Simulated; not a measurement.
# FeCo3: convergence and cost, part 2 of 2

Aim, for FeCo3: sweep the k-point mesh shifted by half a step.

DFT PBEsol, scalar-relativistic, plane waves, PAW.

### Step 5. K-point mesh shifted by half a step: 14×14×6

input.yaml reads:

```yaml
crystal:
  lattice:
    - [2.46601, 0.0, 0.0]
    - [0.0, 2.46601, 0.0]
    - [0.0, 0.0, 7.063459]
  atoms:
    - { symbol: Fe, position: [0.0, 0.0, 0.0], spin: 2.67 }
    - { symbol: Co, position: [0.5, 0.5, 0.745404], spin: 1.82 }
    - { symbol: Co, position: [0.0, 0.0, 0.5], spin: 1.9 }
    - { symbol: Co, position: [0.5, 0.5, 0.254596], spin: 1.82 }
basis:
  ecutwfc: 420
kpoints:
  mp_grid: { grid: [14, 14, 6], shift: [0.5, 0.5, 0.5] }
hamiltonian:
  xc: pbesol
scf:
  occupations: { method: gaussian, width: 0.1 }
output:
  forces: true
  stress: true
  eigenvalues: true
  populations: true
magnetization:
  spin_polarized: true
```

Command:

```console
> dft run input.yaml --threads 1 --pin off --max-ram 2560MiB --backend cpu --events-out ev --progress --plain --runs-dir out
```

Standard output:

```text
Warning: RAYON_NUM_THREADS=1 ignored (pool sized by the plan → 1); use --threads N
Engine: dft, x86_64-unknown-linux-gnu
Pseudopotentials: kind: paw
Pseudopotential: Fe, paw, valence charge 16, recommended cutoff 420 eV (normal), Fe.paw
Pseudopotential: Co, paw, valence charge 17, recommended cutoff 420 eV (normal), Co.paw
Functional definition: PBEsol
  exchange = pbesol_x
  correlation = pbesol_c
Crystal: 4 atoms, lattice volume = 42.954 Å³
Basis set: ecut = 420 eV, 807 PW (Γ), exchange–correlation on 36×36×96 points (8 copies of the dense FFT grid, shifted against one another)
Bands: 46, of which v1, the nominal top of the filled ones, is band 34 counted from 1 (33 counted from 0)
Symmetry: 16 space group operations
Space group: P4/mmm (ITA 123), of the structure as read, at distance tolerance 3.5e-5 Å
Magnetic group: BNS 123.339 (UNI 999), of the structure as read, at distance tolerance 3.5e-5 Å
k-points: 84 of 1176
Non-local potential: Fe, projectors of the file, l = 0: 3, l = 1: 2, l = 2: 3, l = 3: 1
Non-local potential: Co, projectors of the file, l = 0: 3, l = 1: 2, l = 2: 3, l = 3: 1
PAW form: soft (Blöchl's): semilocal exchange-correlation on the pseudo side does not see the compensation charge
PAW frozen core: Fe, regenerated for the run's functional, and the local potential with it (the file was generated under x = pbe(κ = 0.804, μ = 0.2195149727645171), c = pbe(β = 0.06672455060314922))
PAW frozen core: Co, regenerated for the run's functional, and the local potential with it (the file was generated under x = pbe(κ = 0.804, μ = 0.2195149727645171), c = pbe(β = 0.06672455060314922))
PAW one-centre angular grid: Fe, 590 points (default); XC on 64 Gauss nodes
PAW one-centre angular grid: Co, 590 points (default); XC on 64 Gauss nodes
Initial density: superposition of atomic densities (chi_scale 0.1, normalization cell)
Starting moments: Σ|m| = 8.21 μB on 4 of 4 sites
Initial wavefunctions: pseudopotential atomic-orbital guess
Functional: x = pbesol(κ = 0.804, μ = 0.12345679012345678), c = pbesol(β = 0.046)
SCF iter   1: F=—  HF=-19727.383843 eV  |F-HF|=—  |Δ(HF+E_count)|=         —  Δρ=9.20e-2 (↑8.02e-2 ↓9.20e-2)  dr2=6.68e0  dr2_m=3.47e-1  M=7.047 μB ∫|m|=7.226 μB  β_m=0.30  ethr=3.10e-3  ⟨swp⟩=5.6  Hψ=25026  notcnv=0  defer=157
Mixer restart at iter 1: flushing history
preconditioner: auto → Kerker (q_TF=auto, 2.938 Å⁻¹)  [metal: Δε(μ)=0.006 eV  Ē_g=9.034 eV  σ=0.100 eV  W_gap=0.04  n_scr=18 (ndim 8)  ℏωp=33.5 eV  f_vac=0.000  D(μ)=5.99/eV (n_scr^D=74)]
spin=Collinear: Kerker preconditioning applied to the charge; magnetization (m = ρ↑ − ρ↓) channel mixes plain (no charge-response kernel on spin).
SCF iter   2: F=—  HF=-19725.084634 eV  |F-HF|=—  |Δ(HF+E_count)|=    2.30e0  Δρ=4.64e-2 (↑1.53e-2 ↓4.64e-2)  dr2=5.14e-1  dr2_m=3.17e-1  M=7.583 μB ∫|m|=7.824 μB  β_m=0.35  ethr=3.10e-3  ⟨swp⟩=2.1  Hψ=12901  notcnv=0  defer=768
SCF iter   3: F=—  HF=-19726.082442 eV  |F-HF|=—  |Δ(HF+E_count)|=   9.98e-1  Δρ=2.17e-2 (↑2.17e-2 ↓1.78e-2)  dr2=3.71e-2  dr2_m=1.30e-1  M=7.546 μB ∫|m|=7.857 μB  β_m=0.55  ethr=7.67e-4  ⟨swp⟩=2.0  Hψ=9386  notcnv=0  defer=769
SCF iter   4: F=—  HF=-19727.283462 eV  |F-HF|=—  |Δ(HF+E_count)|=    1.20e0  Δρ=1.94e-2 (↑1.94e-2 ↓1.05e-2)  dr2=1.30e-1  dr2_m=3.88e-2  M=7.429 μB ∫|m|=7.820 μB  β_m=0.77  ethr=5.53e-5  ⟨swp⟩=2.0  Hψ=14737  notcnv=0  defer=768
SCF iter   5: F=—  HF=-19727.678689 eV  |F-HF|=—  |Δ(HF+E_count)|=   3.95e-1  Δρ=1.41e-2 (↑1.41e-2 ↓2.95e-3)  dr2=6.50e-2  dr2_m=1.74e-2  M=7.387 μB ∫|m|=7.826 μB  β_m=0.70  ethr=5.53e-5  ⟨swp⟩=2.0  Hψ=14776  notcnv=0  defer=768
SCF iter   6: F=—  HF=-19727.686635 eV  |F-HF|=—  |Δ(HF+E_count)|=   7.95e-3  Δρ=6.07e-3 (↑6.07e-3 ↓2.30e-3)  dr2=1.69e-2  dr2_m=3.69e-3  M=7.347 μB ∫|m|=7.793 μB  β_m=0.71  ethr=5.53e-5  ⟨swp⟩=2.0  Hψ=13561  notcnv=0  defer=770
SCF iter   7: F=—  HF=-19727.686734 eV  |F-HF|=—  |Δ(HF+E_count)|=   9.96e-5  Δρ=2.33e-3 (↑2.33e-3 ↓1.29e-3)  dr2=1.35e-3  dr2_m=1.03e-3  M=7.353 μB ∫|m|=7.803 μB  β_m=0.80  ethr=2.52e-5  ⟨swp⟩=2.1  Hψ=9868  notcnv=0  defer=770
SCF iter   8: F=—  HF=-19727.687862 eV  |F-HF|=—  |Δ(HF+E_count)|=   1.13e-3  Δρ=6.94e-4 (↑6.94e-4 ↓5.06e-4)  dr2=7.98e-4  dr2_m=1.43e-5  M=7.349 μB ∫|m|=7.805 μB  β_m=0.90  ethr=2.01e-6  ⟨swp⟩=2.1  Hψ=10129  notcnv=0  defer=766
SCF iter   9: F=—  HF=-19727.687802 eV  |F-HF|=—  |Δ(HF+E_count)|=   6.00e-5  Δρ=5.07e-4 (↑4.22e-4 ↓5.07e-4)  dr2=1.61e-4  dr2_m=1.68e-5  M=7.344 μB ∫|m|=7.801 μB  β_m=0.74  ethr=1.19e-6  ⟨swp⟩=2.3  Hψ=9941  notcnv=0  defer=766
SCF iter  10: F=—  HF=-19727.687789 eV  |F-HF|=—  |Δ(HF+E_count)|=   1.27e-5  Δρ=2.80e-4 (↑1.59e-4 ↓2.80e-4)  dr2=5.90e-5  dr2_m=2.07e-6  M=7.344 μB ∫|m|=7.801 μB  β_m=0.68  ethr=2.41e-7  ⟨swp⟩=2.0  Hψ=13383  notcnv=0  defer=766
SCF iter  11: F=—  HF=-19727.687787 eV  |F-HF|=—  |Δ(HF+E_count)|=   2.04e-6  Δρ=1.27e-4 (↑7.86e-5 ↓1.27e-4)  dr2=1.32e-5  dr2_m=5.58e-7  M=7.344 μB ∫|m|=7.801 μB  β_m=0.84  ethr=8.80e-8  ⟨swp⟩=1.2  Hψ=7893  notcnv=0  defer=766
SCF iter  12: F=—  HF=-19727.687791 eV  |F-HF|=—  |Δ(HF+E_count)|=   3.71e-6  Δρ=4.18e-5 (↑2.17e-5 ↓4.18e-5)  dr2=8.90e-7  dr2_m=1.04e-7  M=7.344 μB ∫|m|=7.802 μB  β_m=0.92  ethr=1.97e-8  ⟨swp⟩=1.8  Hψ=9011  notcnv=0  defer=766
SCF iter  13: F=—  HF=-19727.687791 eV  |F-HF|=—  |Δ(HF+E_count)|=   8.84e-8  Δρ=1.52e-5 (↑8.77e-6 ↓1.52e-5)  dr2=1.58e-7  dr2_m=1.79e-8  M=7.344 μB ∫|m|=7.802 μB  β_m=0.92  ethr=1.33e-9  ⟨swp⟩=2.2  Hψ=10957  notcnv=0  defer=766
SCF iter  14: F=—  HF=-19727.687791 eV  |F-HF|=—  |Δ(HF+E_count)|=   5.13e-9  Δρ=1.41e-5 (↑4.68e-6 ↓1.41e-5)  dr2=9.77e-8  dr2_m=1.35e-8  M=7.344 μB ∫|m|=7.802 μB  β_m=0.96  ethr=2.36e-10  ⟨swp⟩=2.2  Hψ=10821  notcnv=0  defer=766
SCF iter  15: F=—  HF=-19727.687791 eV  |F-HF|=—  |Δ(HF+E_count)|=   1.40e-9  Δρ=5.07e-6 (↑5.07e-6 ↓5.00e-6)  dr2=3.51e-8  dr2_m=1.98e-9  M=7.344 μB ∫|m|=7.802 μB  β_m=0.83  ethr=1.46e-10  ⟨swp⟩=2.2  Hψ=9925  notcnv=0  defer=766
SCF iter  16: F=-19727.687791 eV  HF=-19727.687791 eV  |F-HF|=1.51e-8  |Δ(HF+E_count)|=   2.32e-9  Δρ=4.97e-6 (↑1.47e-6 ↓4.97e-6)  dr2=1.73e-8  dr2_m=1.48e-9  M=7.344 μB ∫|m|=7.802 μB  ethr=5.25e-11  ⟨swp⟩=6.9  Hψ=29815  notcnv=0
SCF 1 converged in 16 iterations: F = -19727.687791 eV  dr2 = 1.73e-8
SCF converged after 16 iterations
Magnetization: 7.3445 μB (37.1722 up, 29.8278 down)
Absolute magnetization: 7.8035 μB (∫|ρ↑−ρ↓|, with the PAW one-centre terms)
Spin contamination: 0.1027 ħ² per cell (⟨S²⟩ above its minimum at these occupations)
Per-site moments (μB) at R_I (Å): [(2.459464987183753, 1.0172291249999998), (1.6742252558714097, 1.014220151917746), (1.7282732878873852, 1.014220151917746), (1.6742252558714092, 1.014220151917746)]
Free energy (F): -19727.687791 eV
Harris-Foulkes:  -19727.687791 eV  (|F-HF|=1.51e-8)
Internal energy: -19727.666328 eV  (E = F + TS)
E sigma→0 (E₀):  -19727.677059 eV
Entropy (-TS):   -0.021463 eV (-5.366 meV/atom)
Fermi energy:    19.044040 eV
--- Per-component energies (eV) ---
  E_band       = -916.691109
  E_kinetic    = 1714.173058
  E_local      = -10485.352258  (includes V_loc(G=0)·N_el)
  E_nonlocal   = 1587.201002
  E_hartree    = 4395.960257
  E_xc         = -591.212135
  E_vxc        = -766.088594  (∫ρ·V_xc dr)
  E_paw        = -5782.878227  (= ΣΔE_a)
  E_vpaw       = -1758.550157  (= ΣTr[D̂ρ^β])
  E_aug_tail   = 0.001071  (compensation charges beyond the density's cutoff)
  E_ewald      = -10566.303556
  E_core_change = 0.744459  (= ΣΔE_core)
  E_smearing   = -0.021463  (= −TS)
  E_closure    = 0.000000  (closes the sum)
  Σ components = -19727.687791   (vs F -19727.687791, Δ=0.00e0)
--- Forces (eV/Å), atoms counted from 1 ---
  atom   1  Fe    -0.00000000    -0.00000000     0.00000000
  atom   2  Co     0.00000000     0.00000000    -0.18060566
  atom   3  Co    -0.00000000     0.00000000     0.00000000
  atom   4  Co     0.00000000     0.00000000     0.18060566
  max |Σ_I F_I| component: 4.54e-30 eV/Å
--- Stress (GPa, compression-positive) ---
       -1.956904       0.000000       0.000000
        0.000000      -1.956904       0.000000
        0.000000       0.000000      -2.735885
  P = ⅓ Tr σ = -2.2166 GPa (-22.166 kbar)
--- Band table (eV; the first three rows and the last of 168) ---
  k-point 0 ↑: bands = ["-76.8336", "-76.6886", "-76.6827", "-68.8819", "-40.3059", "-40.1295", "-40.1269", "-40.0589", "-40.0079", "-39.9967", "-39.9913", "-39.9800", "-39.9790", "-35.0926", "-34.8918", "-34.8915", "9.9502", "12.3847", "13.0569", "13.6759", "14.3609", "15.1816", "15.4371", "16.3519", "16.4010", "16.4310", "16.7175", "16.7675", "17.2832", "17.3325", "17.4628", "17.5032", "17.5837", "17.6419", "17.9275", "18.0673", "18.3993", "18.5648", "18.7675", "21.4587", "28.8128", "33.7574", "33.9160", "37.1209", "37.2208", "38.2346"]
  k-point 1 ↑: bands = ["-76.8336", "-76.6887", "-76.6827", "-68.8819", "-40.3058", "-40.1295", "-40.1269", "-40.0595", "-40.0074", "-39.9968", "-39.9914", "-39.9799", "-39.9789", "-35.0926", "-34.8918", "-34.8915", "10.1307", "11.6712", "13.5243", "13.7137", "14.4177", "14.9446", "15.6910", "16.2673", "16.4661", "16.4800", "16.8022", "17.0283", "17.0856", "17.1380", "17.3955", "17.5184", "17.8139", "17.8835", "17.9636", "18.1834", "18.3888", "18.4778", "18.6642", "20.6779", "29.8903", "34.0281", "34.1935", "35.5077", "36.2214", "36.6468"]
  k-point 2 ↑: bands = ["-76.8336", "-76.6887", "-76.6826", "-68.8819", "-40.3057", "-40.1296", "-40.1269", "-40.0601", "-40.0068", "-39.9970", "-39.9914", "-39.9798", "-39.9788", "-35.0926", "-34.8918", "-34.8915", "10.4756", "11.0379", "13.7037", "13.7748", "14.5163", "14.7529", "15.9244", "16.1246", "16.5571", "16.5595", "16.7992", "16.8331", "17.1190", "17.2731", "17.5427", "17.6368", "17.7625", "18.0550", "18.1499", "18.1629", "18.3893", "18.4847", "18.7480", "19.6243", "31.5757", "33.5379", "34.5371", "34.7313", "35.3331", "35.5706"]
  k-point 83 ↓: bands = ["-74.6942", "-74.6170", "-74.6169", "-65.9563", "-38.2991", "-38.2991", "-38.1887", "-38.1789", "-38.1462", "-38.1271", "-38.1243", "-38.0608", "-38.0591", "-32.3779", "-32.3776", "-32.1959", "15.1873", "15.2423", "15.5341", "15.7407", "15.8597", "15.8607", "16.2340", "16.2493", "18.3736", "18.4108", "19.0728", "19.0799", "19.7657", "19.8378", "20.1185", "20.4345", "20.4794", "20.5105", "20.8059", "21.6133", "23.5253", "23.9950", "24.5513", "25.0545", "29.6669", "30.0211", "30.3572", "30.5618", "30.8234", "31.0574"]
--- Löwdin populations: 4 sites ---
  site symbol       q [e]    m [muB]
     0     Fe     15.7922     2.5214
     1     Co     16.7670     1.6693
     2     Co     16.7720     1.7168
     3     Co     16.7670     1.6693
  spilling = 0.013461 (of n_electrons = 67.000000)
```

Wall time 18 s (1 thread of Intel Xeon 6975P-C (Granite Rapids), shared host); peak memory 0.65 GiB.

Read-out: -4931.9193 eV/atom at zero smearing, pressure -2.22 GPa, largest force 0.181 eV/Å and no gap on the mesh. Site moments in spheres: Fe +2.46, Co +1.67 (×2), Co +1.73 μB; cell moment 7.34 μB.

### Step 6. The sweep of the k-point mesh shifted by half a step side by side

Energies are per atom, extrapolated to zero smearing, and count from the base run (16×16×6 mesh through Γ, Gaussian smearing of 0.1 eV). Pressure is positive in compression.

```
shifted mesh  ΔE (meV/atom)  pressure (GPa)  largest change of a force component (eV/Å)  cell moment (μB)  irreducible points  SCF cycles  CPU time
     10×10×4          -0.31           -2.63                                       0.021              7.29                  30          29      11 s
     12×12×4          -1.76           -2.41                                       0.008              7.33                  42          16      10 s
     14×14×6           1.03           -2.22                                       0.018              7.34                  84          16      19 s
```

Times: CPU seconds on a shared machine, a rough guide.

### Step 7. Outcome

What follows sums up all 2 parts.

| quantity | value |
| --- | --- |
| largest energy shift, k-point mesh shifted by half a step | -1.76 meV/atom at 12×12×4 |

In words: The densest shifted mesh lands 1.03 meV/atom from the base run.
